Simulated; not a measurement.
# RbBH4 (F-43m): relaxations under a series of pressures from a Python script

How does RbBH4 (F-43m) give way under pressure? Aim: relaxations under a series of pressures, for RbBH4 (F-43m), run from a script.

Computed with the Python package of the program. Level of theory: DFT PBEsol, plane waves, PAW.

### 1 The structure

The structure is cubic, space group F-43m (No. 216). Conventional cell: a = 6.906 Å, b = 6.906 Å, c = 6.906 Å, α = 90.00°, β = 90.00°, γ = 90.00°. Rb (site symmetry -43m) is surrounded by 12 H at 2.92 Å. Around B (site symmetry -43m) lie 4 H at 1.23 Å. H (site symmetry 3m) is surrounded by 1 B at 1.23 Å.

Input file rbbh4.cif:

```cif
data_RbBH4
_cell_length_a 4.883619
_cell_length_b 4.883619
_cell_length_c 4.883619
_cell_angle_alpha 60.00000
_cell_angle_beta 60.00000
_cell_angle_gamma 60.00000
_symmetry_space_group_name_H-M 'P 1'
_symmetry_Int_Tables_number 1
loop_
_symmetry_equiv_pos_as_xyz
'x, y, z'
loop_
_atom_site_label
_atom_site_type_symbol
_atom_site_fract_x
_atom_site_fract_y
_atom_site_fract_z
Rb1 Rb    0.000000    0.000000    0.000000
B2 B    0.500000    0.500000    0.500000
H3 H    0.602415    0.602415    0.602415
H4 H    0.192754    0.602415    0.602415
H5 H    0.602415    0.602415    0.192754
H6 H    0.602415    0.192754    0.602415
```

### 2 Script

rbbh4_compress.py

```python
import warnings

import dft as az
from ase.io import read
import numpy as np

XC = "pbesol"
OCCUPATIONS = "Fixed"

def edges_and_angles(cell):
    cell = np.asarray(cell)
    a, b, c = np.linalg.norm(cell, axis=1)
    cosines = cell[1] @ cell[2] / (b * c), cell[0] @ cell[2] / (a * c), cell[0] @ cell[1] / (a * b)
    return (a, b, c, *np.degrees(np.arccos(cosines)))


def main() -> None:
    warnings.simplefilter("ignore", az.DeckWarning)

    atoms = read("rbbh4.cif")
    crystal = az.Crystal.from_ase(atoms)

    job = crystal.calculation().functional(XC).kpoints(6).occupations(OCCUPATIONS)

    rows = []
    for pressure in [-2, 0, 2, 5, 10]:
        result = job.relax(cell=True, pressure=pressure, force_tolerance=0.01).run(threads=1)
        cell = result.lattice.cell_ang
        n_atoms = len(result.lattice.sites)
        volume = abs(np.linalg.det(cell)) / n_atoms
        enthalpy = result.report["free_energy_ev"] / n_atoms + pressure * volume / 160.21766
        rows.append((pressure, volume, enthalpy, *edges_and_angles(cell)))
        print(f"{pressure} GPa done: {volume:.4f} A^3/atom")

    print(" P (GPa)  V (A^3/atom)  H (eV/atom)     a       b       c")
    for row in rows:
        print("{:8.1f} {:12.4f} {:14.5f} {:7.4f} {:7.4f} {:7.4f}".format(*row[:6]))
    p, v = np.array([row[0] for row in rows], float), np.array([row[1] for row in rows])
    print("mean bulk modulus between rows (GPa):", np.round(-np.diff(p) / np.diff(np.log(v)), 1))


if __name__ == "__main__":
    main()
```

### 3 The run

Launch:

```sh
python rbbh4_compress.py
```

The program printed:

```text
-2 GPa done: 18.0376 A^3/atom
0 GPa done: 13.4170 A^3/atom
2 GPa done: 12.0440 A^3/atom
5 GPa done: 10.8841 A^3/atom
10 GPa done: 9.7458 A^3/atom
 P (GPa)  V (A^3/atom)  H (eV/atom)     a       b       c
    -2.0      18.0376     -572.60181  5.3491  5.3491  5.3491
     0.0      13.4170     -572.41538  4.8466  4.8466  4.8466
     2.0      12.0440     -572.25738  4.6753  4.6753  4.6753
     5.0      10.8841     -572.04372  4.5202  4.5202  4.5202
    10.0       9.7458     -571.72340  4.3567  4.3567  4.3567
mean bulk modulus between rows (GPa): [ 6.8 18.5 29.6 45.3]
```

It took 46 s on 1 thread of AMD EPYC 7R43 (Zen 3), shared host; peak memory 0.5 GiB.

### 4 Run by run

The 5 runs, in the order started:

| run | pressure asked (GPa) | energy from run 2 (meV/atom) | final volume (Å³/atom) | pressure (GPa) | gap on the mesh (eV) | SCF cycles in all | CPU time (s) |
| --- | --- | --- | --- | --- | --- | --- | --- |
| 1 | -2 | 38.73 | 18.04 | -1.98 | 5.29 | 60 | 14 |
| 2 | 0 | 0.00 | 13.42 | 0.01 | 5.84 | 19 | 4.6 |
| 3 | 2 | 7.66 | 12.04 | 2.00 | 5.69 | 34 | 7.8 |
| 4 | 5 | 32.00 | 10.88 | 4.99 | 5.52 | 40 | 8.8 |
| 5 | 10 | 83.69 | 9.75 | 10.01 | 5.28 | 42 | 8.5 |

### 5 Path of the relaxation of run 1

The steps of the relaxation:

```csv
step,E - E(step 1) (eV/cell),largest force component (eV/Å),pressure (GPa),volume (Å³)
1,0.0000,0.1967,0.27,82.36
2,0.0422,0.1218,-0.93,90.02
3,0.1103,0.0227,-1.71,96.86
4,0.1507,0.0044,-1.94,100.18
5,0.1641,0.0006,-1.99,101.22
6,0.1431,0.0057,-1.83,101.22
7,0.1887,0.0120,-1.90,104.93
8,0.2155,0.0193,-2.02,107.03
9,0.2242,0.0013,-1.99,107.70
10,0.2311,0.0006,-2.00,108.23
11,0.2267,0.0000,-1.98,108.23
```

Step 1 is the start. Steps 6, 11 each repeat the geometry before them on a plane-wave basis chosen anew, so the energy can jump there without any move.

Lengths and angles in the start's conventional setting:

«Before» is this run's own start.

|  | before | after | change |
| --- | --- | --- | --- |
| a (Å) | 6.906 | 7.565 | +9.5 % |
| b (Å) | 6.906 | 7.565 | +9.5 % |
| c (Å) | 6.906 | 7.565 | +9.5 % |
| volume (Å³/atom) | 13.73 | 18.04 | +31.4 % |
| shortest distance (Å) | 1.225 | 1.241 | +1.3 % |
| space group (0.01 Å) | F-43m | F-43m | same |

Forces and stress were held to the start's 24 operations: a distortion of lower symmetry was not tested.

Under a set pressure the enthalpy E + pV is minimised, so E itself may rise.

### 6 How the relaxation of run 5 went

Step by step:

| step | E - E(step 1) (eV/cell) | largest force component (eV/Å) | pressure (GPa) | volume (Å³) |
| --- | --- | --- | --- | --- |
| 1 | 0.0000 | 0.1967 | 0.27 | 82.36 |
| 2 | 0.0573 | 0.1795 | 3.14 | 70.86 |
| 3 | 0.3759 | 0.1687 | 8.95 | 60.51 |
| 4 | 0.5118 | 0.1390 | 9.95 | 58.14 |
| 5 | 0.4802 | 0.0023 | 10.02 | 58.61 |
| 6 | 0.4881 | 0.0029 | 9.89 | 58.61 |
| 7 | 0.4963 | 0.0008 | 10.01 | 58.47 |
| 8 | 0.4964 | 0.0009 | 10.01 | 58.47 |

Step 1 is the start. Steps 6, 8 each repeat the geometry before them on a plane-wave basis chosen anew, so the energy can jump there without any move.

Lengths and angles in the start's conventional setting:

«Before» is this run's own start.

|  | before | after | change |
| --- | --- | --- | --- |
| a (Å) | 6.906 | 6.161 | -10.8 % |
| b (Å) | 6.906 | 6.161 | -10.8 % |
| c (Å) | 6.906 | 6.161 | -10.8 % |
| volume (Å³/atom) | 13.73 | 9.75 | -29.0 % |
| shortest distance (Å) | 1.225 | 1.218 | -0.6 % |
| space group (0.01 Å) | F-43m | F-43m | same |

Forces and stress were held to the start's 24 operations: a distortion of lower symmetry was not tested.

Under a set pressure the enthalpy E + pV is minimised, so E itself may rise.

### 7 Results

```
                                   quantity            value
bulk modulus between neighbouring pressures  6.8 to 45.3 GPa
                              runs compared                5
                            range of energy   83.69 meV/atom
```

**Reading.** The crystal stiffens as it is compressed. The volume falls from 18.04 Å³ an atom at -2 GPa to 9.75 at 10 GPa, by 46.0 %. Between -2 and 0 GPa, -V dP/dV is about 7 GPa, a mean over that step. In run 1, the volume grew by 31.4 % over 8 moves under the -2 GPa asked, and the space group stayed F-43m. In run 5, the volume shrank by 29.0 % over 5 moves under the 10 GPa asked, and the space group stayed F-43m. What to keep in mind:
- At a fixed pressure a relaxation lowers the enthalpy F + PV, while F alone can rise.
- This cell is a computed structure, which may not be the phase found in nature.
- Symmetry can't fall along the series, so a phase of lower symmetry is not reached.
